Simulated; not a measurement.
# Hf3N2: convergence and cost

The task, for Hf3N2: sweep the mixing step.

Method: DFT r2SCAN, scalar-relativistic, plane waves, PAW.

2 further runs of the same task are left out: 1 that didn't finish, 1 set aside as unsound or not needed. Runs told in other sessions of the task aren't counted.

## 1. The system as given

Symmetry: R3m, No. 160, trigonal system. The conventional cell has a = 3.188 Å, b = 3.188 Å, c = 23.896 Å, α = 90.00°, β = 90.00°, γ = 120.00°. Hf (site symmetry 3m) is surrounded by 3 N at 2.26 Å. Hf (site symmetry 3m) has 6 N at 2.28 to 2.32 Å in its first shell of neighbours. Hf (site symmetry 3m) has 3 N at 2.24 Å in its first shell of neighbours. Around N (site symmetry 3m) lie 6 Hf at 2.26 to 2.28 Å. N (site symmetry 3m) has 6 Hf at 2.24 to 2.32 Å in its first shell of neighbours.

As a file:

```
CELL_PARAMETERS angstrom
1.59403 0.92031 7.96528
-1.59403 0.92031 7.96528
0.00000 -1.84063 7.96528
ATOMIC_POSITIONS crystal
Hf 0.99907 0.99907 0.99907
Hf 0.77692 0.77692 0.77692
Hf 0.22289 0.22289 0.22289
N 0.38752 0.38752 0.38752
N 0.50250 0.50250 0.50250
```

Source of the structure: the Materials Project (structure only). It is taken as it stands there.

## 2. The base input

Contents of input.yaml:

```yaml
crystal:
  lattice:
    - [1.594030058, 0.9203136831, 7.9652816906]
    - [-1.594030058, 0.9203136831, 7.9652816906]
    - [0.0, -1.8406273662, 7.9652816906]
  atoms:
    - { symbol: Hf, position: [0.999074, 0.999074, 0.999074] }
    - { symbol: Hf, position: [0.776915, 0.776915, 0.776915] }
    - { symbol: Hf, position: [0.222894, 0.222894, 0.222894] }
    - { symbol: "N", position: [0.387516, 0.387516, 0.387516] }
    - { symbol: "N", position: [0.502501, 0.502501, 0.502501] }
basis:
  ecutwfc: 500
kpoints:
  mp_grid: { grid: [12, 12, 12] }
hamiltonian:
  xc: r2scan
scf:
  occupations: { method: gaussian, width: 0.1 }
output:
  forces: true
  stress: true
  eigenvalues: true
  populations: true
  write_density: true
  write_potential: true
  elf: true
  volumetric_format: npy
```

Its results, from an earlier run: -9595.2631 eV/atom at zero smearing, pressure -2.02 GPa, largest force 0.099 eV/Å, no gap on the mesh, in 11 SCF cycles and 1.8 min.

## 3. Mixing step: 0.02

input.yaml: that of step 2 with these lines changed.

```diff
@@ -19,2 +19,6 @@
   occupations: { method: gaussian, width: 0.1 }
+  mixing: { beta: 0.02 }
+  max_iter: 120
+  lower_state_search: "off"
+  initial_density: { chi_scale: 0, normalization: atom }
 output:
@@ -23,6 +27 @@
   eigenvalues: true
-  populations: true
-  write_density: true
-  write_potential: true
-  elf: true
-  volumetric_format: npy
```

The run is started by

```bash
$ dft run input.yaml --threads 1 --pin off --max-ram 2560MiB --backend cpu --events-out ev --progress --plain --runs-dir out
```

The log of the run (excerpt; [...] marks lines left out):

```text
Warning: RAYON_NUM_THREADS=1 ignored (pool sized by the plan → 1); use --threads N
[...]
Pseudopotentials: kind: paw
Pseudopotential: Hf, paw, valence charge 26, recommended cutoff 500 eV (meta_gga), Hf.paw
Pseudopotential: N, paw, valence charge 5, recommended cutoff 500 eV (meta_gga), N.paw
Functional definition: r2SCAN
[...]
Crystal: 5 atoms, lattice volume = 70.111 Å³
Basis set: ecut = 500 eV, 1775 PW (Γ), FFT grids on a1−a3, a2−a3, a3, exchange–correlation on 96×96×240 points (64 copies of the dense FFT grid, shifted against one another)
Bands: 53, of which v1, the nominal top of the filled ones, is band 44 counted from 1 (43 counted from 0)
Symmetry: 6 space group operations
Space group: R3m (ITA 160), of the structure as read, at distance tolerance 4.1e-5 Å
k-points: 189 of 1728 (time reversal used)
[...]
SCF iter   1: F=-47968.475628 eV  HF=-47979.228984 eV  |F-HF|=1.08e1  |Δ(HF+E_count)|=         —  Δρ=1.21e-1  dr2=1.40e1  dr2_τ=1.51e0  ethr=3.10e-3  ⟨swp⟩=4.0  Hψ=29401  notcnv=0  defer=8
[...]
SCF iter  14: F=-47976.321495 eV  HF=-47976.321495 eV  |F-HF|=1.51e-8  |Δ(HF+E_count)|=   1.43e-8  Δρ=6.38e-6  dr2=3.88e-8  dr2_τ=3.37e-9  ethr=1.14e-10  ⟨swp⟩=10.8  Hψ=43283  notcnv=0
[...]
SCF converged after 14 iterations
Free energy (F): -47976.321495 eV
[...]
E sigma→0 (E₀):  -47976.315743 eV
Entropy (-TS):   -0.011504 eV (-2.301 meV/atom)
Fermi energy:    21.447402 eV
[...]
--- Forces (eV/Å), atoms counted from 1 ---
  atom   1  Hf     0.00000000    -0.00000000     0.07952166
  atom   2  Hf     0.00000000     0.00000000    -0.02696821
  atom   3  Hf     0.00000000    -0.00000000    -0.09902092
  atom   4  N      0.00000000     0.00000000    -0.01592547
  atom   5  N      0.00000000     0.00000000     0.06246986
[...]
--- Stress (GPa, compression-positive) ---
       -1.631250       0.000000      -0.000000
        0.000000      -1.631250      -0.000000
       -0.000000      -0.000000      -2.803412
  P = ⅓ Tr σ = -2.0220 GPa (-20.220 kbar)
--- Band table (eV; the first three rows and the last of 189) ---
[...]
```

Run time: 96 s. Hardware: 1 thread of Intel Xeon 6975P-C (Granite Rapids), shared host; peak memory 0.92 GiB.

This run gives -9595.2631 eV/atom at zero smearing, pressure -2.02 GPa, largest force 0.099 eV/Å and no gap on the mesh.

## 4. Mixing step: 0.2

input.yaml: that of step 3 with these lines changed.

```diff
@@ -19,3 +19,3 @@
   occupations: { method: gaussian, width: 0.1 }
-  mixing: { beta: 0.02 }
+  mixing: { beta: 0.2 }
   max_iter: 120
```

The run is started by

```bash
$ dft run input.yaml --threads 1 --pin off --max-ram 2560MiB --backend cpu --events-out ev --progress --plain --runs-dir out
```

The log of the run (excerpt; [...] marks lines left out):

```text
Warning: RAYON_NUM_THREADS=1 ignored (pool sized by the plan → 1); use --threads N
[...]
[... 4 set-up lines as earlier in the session ...]
[...]
Crystal: 5 atoms, lattice volume = 70.111 Å³
Basis set: ecut = 500 eV, 1775 PW (Γ), FFT grids on a1−a3, a2−a3, a3, exchange–correlation on 96×96×240 points (64 copies of the dense FFT grid, shifted against one another)
Bands: 53, of which v1, the nominal top of the filled ones, is band 44 counted from 1 (43 counted from 0)
[... 2 set-up lines as earlier in the session ...]
k-points: 189 of 1728 (time reversal used)
[...]
SCF iter   1: F=-47968.475628 eV  HF=-47979.228984 eV  |F-HF|=1.08e1  |Δ(HF+E_count)|=         —  Δρ=1.21e-1  dr2=1.40e1  dr2_τ=1.51e0  ethr=3.10e-3  ⟨swp⟩=4.0  Hψ=29401  notcnv=0  defer=8
[...]
SCF iter  13: F=-47976.321495 eV  HF=-47976.321495 eV  |F-HF|=6.50e-9  |Δ(HF+E_count)|=   3.29e-8  Δρ=5.20e-6  dr2=1.98e-8  dr2_τ=1.20e-9  ethr=9.01e-11  ⟨swp⟩=5.0  Hψ=37860  notcnv=0
[...]
SCF converged after 13 iterations
Free energy (F): -47976.321495 eV
[...]
E sigma→0 (E₀):  -47976.315743 eV
Entropy (-TS):   -0.011503 eV (-2.301 meV/atom)
Fermi energy:    21.447396 eV
[...]
--- Forces (eV/Å), atoms counted from 1 ---
  atom   1  Hf     0.00000000    -0.00000000     0.07948960
  atom   2  Hf     0.00000000     0.00000000    -0.02699737
  atom   3  Hf     0.00000000    -0.00000000    -0.09895356
  atom   4  N      0.00000000     0.00000000    -0.01596635
  atom   5  N      0.00000000     0.00000000     0.06251143
[...]
--- Stress (GPa, compression-positive) ---
       -1.631257       0.000000      -0.000000
        0.000000      -1.631257      -0.000000
       -0.000000      -0.000000      -2.803561
  P = ⅓ Tr σ = -2.0220 GPa (-20.220 kbar)
--- Band table (eV; the first three rows and the last of 189) ---
[...]
```

It took 98 s on 1 thread of Intel Xeon 6975P-C (Granite Rapids), shared host; peak memory 0.94 GiB.

Read-out: -9595.2631 eV/atom at zero smearing, pressure -2.02 GPa, largest force 0.099 eV/Å and no gap on the mesh.

## 5. Mixing step: 0.4

input.yaml: that of step 4 with these lines changed.

```diff
@@ -19,3 +19,3 @@
   occupations: { method: gaussian, width: 0.1 }
-  mixing: { beta: 0.2 }
+  mixing: { beta: 0.4 }
   max_iter: 120
```

The run is started by

```bash
$ dft run input.yaml --threads 1 --pin off --max-ram 2560MiB --backend cpu --events-out ev --progress --plain --runs-dir out
```

The log of the run (excerpt; [...] marks lines left out):

```text
Warning: RAYON_NUM_THREADS=1 ignored (pool sized by the plan → 1); use --threads N
[...]
[... 4 set-up lines as earlier in the session ...]
[...]
Crystal: 5 atoms, lattice volume = 70.111 Å³
Basis set: ecut = 500 eV, 1775 PW (Γ), FFT grids on a1−a3, a2−a3, a3, exchange–correlation on 96×96×240 points (64 copies of the dense FFT grid, shifted against one another)
Bands: 53, of which v1, the nominal top of the filled ones, is band 44 counted from 1 (43 counted from 0)
[... 2 set-up lines as earlier in the session ...]
k-points: 189 of 1728 (time reversal used)
[...]
SCF iter   1: F=-47968.475628 eV  HF=-47979.228984 eV  |F-HF|=1.08e1  |Δ(HF+E_count)|=         —  Δρ=1.21e-1  dr2=1.40e1  dr2_τ=1.51e0  ethr=3.10e-3  ⟨swp⟩=4.0  Hψ=29401  notcnv=0  defer=8
[...]
SCF iter  12: F=-47976.321495 eV  HF=-47976.321495 eV  |F-HF|=4.90e-8  |Δ(HF+E_count)|=   3.44e-8  Δρ=7.44e-6  dr2=4.61e-8  dr2_τ=4.16e-9  ethr=1.14e-10  ⟨swp⟩=11.7  Hψ=46088  notcnv=0
[...]
SCF converged after 12 iterations
Free energy (F): -47976.321495 eV
[...]
E sigma→0 (E₀):  -47976.315743 eV
Entropy (-TS):   -0.011503 eV (-2.301 meV/atom)
Fermi energy:    21.447384 eV
[...]
--- Forces (eV/Å), atoms counted from 1 ---
  atom   1  Hf     0.00000000    -0.00000000     0.07946360
  atom   2  Hf     0.00000000     0.00000000    -0.02697588
  atom   3  Hf     0.00000000    -0.00000000    -0.09898582
  atom   4  N      0.00000000     0.00000000    -0.01592033
  atom   5  N      0.00000000     0.00000000     0.06254272
[...]
--- Stress (GPa, compression-positive) ---
       -1.631350       0.000000      -0.000000
        0.000000      -1.631350      -0.000000
       -0.000000      -0.000000      -2.803577
  P = ⅓ Tr σ = -2.0221 GPa (-20.221 kbar)
--- Band table (eV; the first three rows and the last of 189) ---
[...]
```

Run time: 85 s. Hardware: 1 thread of Intel Xeon 6975P-C (Granite Rapids), shared host; peak memory 0.92 GiB.

This run gives -9595.2631 eV/atom at zero smearing, pressure -2.02 GPa, largest force 0.099 eV/Å and no gap on the mesh.

## 6. Mixing step set to 0.8

input.yaml: that of step 5 with these lines changed.

```diff
@@ -19,3 +19,3 @@
   occupations: { method: gaussian, width: 0.1 }
-  mixing: { beta: 0.4 }
+  mixing: { beta: 0.8 }
   max_iter: 120
```

The run is started by

```bash
$ dft run input.yaml --threads 1 --pin off --max-ram 2560MiB --backend cpu --events-out ev --progress --plain --runs-dir out
```

The log of the run (excerpt; [...] marks lines left out):

```text
Warning: RAYON_NUM_THREADS=1 ignored (pool sized by the plan → 1); use --threads N
[...]
[... 4 set-up lines as earlier in the session ...]
[...]
Crystal: 5 atoms, lattice volume = 70.111 Å³
Basis set: ecut = 500 eV, 1775 PW (Γ), FFT grids on a1−a3, a2−a3, a3, exchange–correlation on 96×96×240 points (64 copies of the dense FFT grid, shifted against one another)
Bands: 53, of which v1, the nominal top of the filled ones, is band 44 counted from 1 (43 counted from 0)
[... 2 set-up lines as earlier in the session ...]
k-points: 189 of 1728 (time reversal used)
[...]
SCF iter   1: F=-47968.475628 eV  HF=-47979.228984 eV  |F-HF|=1.08e1  |Δ(HF+E_count)|=         —  Δρ=1.21e-1  dr2=1.40e1  dr2_τ=1.51e0  ethr=3.10e-3  ⟨swp⟩=4.0  Hψ=29401  notcnv=0  defer=8
[...]
SCF iter  12: F=-47976.321495 eV  HF=-47976.321495 eV  |F-HF|=1.81e-8  |Δ(HF+E_count)|=   1.05e-7  Δρ=5.61e-6  dr2=2.75e-8  dr2_τ=1.98e-9  ethr=1.14e-10  ⟨swp⟩=5.1  Hψ=38331  notcnv=0
[...]
SCF converged after 12 iterations
Free energy (F): -47976.321495 eV
[...]
E sigma→0 (E₀):  -47976.315743 eV
Entropy (-TS):   -0.011504 eV (-2.301 meV/atom)
Fermi energy:    21.447377 eV
[...]
--- Forces (eV/Å), atoms counted from 1 ---
  atom   1  Hf     0.00000000    -0.00000000     0.07950233
  atom   2  Hf     0.00000000     0.00000000    -0.02697598
  atom   3  Hf     0.00000000    -0.00000000    -0.09900801
  atom   4  N      0.00000000     0.00000000    -0.01592950
  atom   5  N      0.00000000     0.00000000     0.06251786
[...]
--- Stress (GPa, compression-positive) ---
       -1.631410       0.000000      -0.000000
        0.000000      -1.631410      -0.000000
       -0.000000      -0.000000      -2.803702
  P = ⅓ Tr σ = -2.0222 GPa (-20.222 kbar)
--- Band table (eV; the first three rows and the last of 189) ---
[...]
```

Wall time 92 s (1 thread of Intel Xeon 6975P-C (Granite Rapids), shared host); peak memory 0.9 GiB.

Result: -9595.2631 eV/atom at zero smearing, pressure -2.02 GPa, largest force 0.099 eV/Å and no gap on the mesh.

## 7. Mixing step: 1

input.yaml: that of step 6 with these lines changed.

```diff
@@ -19,3 +19,3 @@
   occupations: { method: gaussian, width: 0.1 }
-  mixing: { beta: 0.8 }
+  mixing: { beta: 1.0 }
   max_iter: 120
```

The run is started by

```bash
$ dft run input.yaml --threads 1 --pin off --max-ram 2560MiB --backend cpu --events-out ev --progress --plain --runs-dir out
```

The log of the run (excerpt; [...] marks lines left out):

```text
Warning: RAYON_NUM_THREADS=1 ignored (pool sized by the plan → 1); use --threads N
[...]
[... 4 set-up lines as earlier in the session ...]
[...]
Crystal: 5 atoms, lattice volume = 70.111 Å³
Basis set: ecut = 500 eV, 1775 PW (Γ), FFT grids on a1−a3, a2−a3, a3, exchange–correlation on 96×96×240 points (64 copies of the dense FFT grid, shifted against one another)
Bands: 53, of which v1, the nominal top of the filled ones, is band 44 counted from 1 (43 counted from 0)
[... 2 set-up lines as earlier in the session ...]
k-points: 189 of 1728 (time reversal used)
[...]
SCF iter   1: F=-47968.475628 eV  HF=-47979.228984 eV  |F-HF|=1.08e1  |Δ(HF+E_count)|=         —  Δρ=1.21e-1  dr2=1.40e1  dr2_τ=1.51e0  ethr=3.10e-3  ⟨swp⟩=4.0  Hψ=29401  notcnv=0  defer=8
[...]
SCF iter  12: F=-47976.321495 eV  HF=-47976.321495 eV  |F-HF|=2.10e-8  |Δ(HF+E_count)|=   9.18e-8  Δρ=6.10e-6  dr2=2.91e-8  dr2_τ=2.26e-9  ethr=1.14e-10  ⟨swp⟩=5.1  Hψ=38151  notcnv=0
[...]
SCF converged after 12 iterations
Free energy (F): -47976.321495 eV
[...]
E sigma→0 (E₀):  -47976.315743 eV
Entropy (-TS):   -0.011504 eV (-2.301 meV/atom)
Fermi energy:    21.447379 eV
[...]
--- Forces (eV/Å), atoms counted from 1 ---
  atom   1  Hf     0.00000000    -0.00000000     0.07948733
  atom   2  Hf     0.00000000     0.00000000    -0.02697823
  atom   3  Hf     0.00000000    -0.00000000    -0.09899564
  atom   4  N      0.00000000     0.00000000    -0.01593761
  atom   5  N      0.00000000     0.00000000     0.06253363
[...]
--- Stress (GPa, compression-positive) ---
       -1.631385       0.000000      -0.000000
        0.000000      -1.631385      -0.000000
       -0.000000      -0.000000      -2.803709
  P = ⅓ Tr σ = -2.0222 GPa (-20.222 kbar)
--- Band table (eV; the first three rows and the last of 189) ---
[...]
```

Run time: 94 s. Hardware: 1 thread of Intel Xeon 6975P-C (Granite Rapids), shared host; peak memory 0.92 GiB.

This run gives -9595.2631 eV/atom at zero smearing, pressure -2.02 GPa, largest force 0.099 eV/Å and no gap on the mesh.

## 8. What the mixing step changes

Each run starts from the atoms' densities, without the program's better default start.

```
mixing step  converged  SCF cycles  energy above the lowest (meV/atom)  CPU time
       0.02        yes          14                                0.00      96 s
        0.2        yes          13                                0.00      98 s
        0.4        yes          12                                0.00      85 s
        0.8        yes          12                                0.00      92 s
          1        yes          12                                0.00      94 s
```

The times were taken beside other jobs on the same host; read them as orders of magnitude.

Residual dr2 (eV) at cycles 1, 3, 5 and 9:

```
mixing step        1        3        5        9
       0.02  1.4e+01  2.6e+00  1.0e-01  8.5e-05
        0.2  1.4e+01  3.5e-01  9.7e-03  2.1e-05
        0.4  1.4e+01  3.0e-01  6.9e-03  1.9e-05
        0.8  1.4e+01  2.7e-01  8.4e-03  3.6e-06
          1  1.4e+01  2.7e-01  7.5e-03  5.4e-06
```

## 9. What came out

| quantity | value |
| --- | --- |
| fewest cycles, mixing step | 12 with 0.4, 0.8 and 1 |

Cycles by mixing step: 12 for 0.4, 0.8 and 1, up to 14 for 0.02. All converged runs end on the same energy: here the setting changes the path, not the answer. The default mixer learns its step from the history of residuals, so the typed step mostly sets the first cycles. The runs treat Hf without spin-orbit coupling.
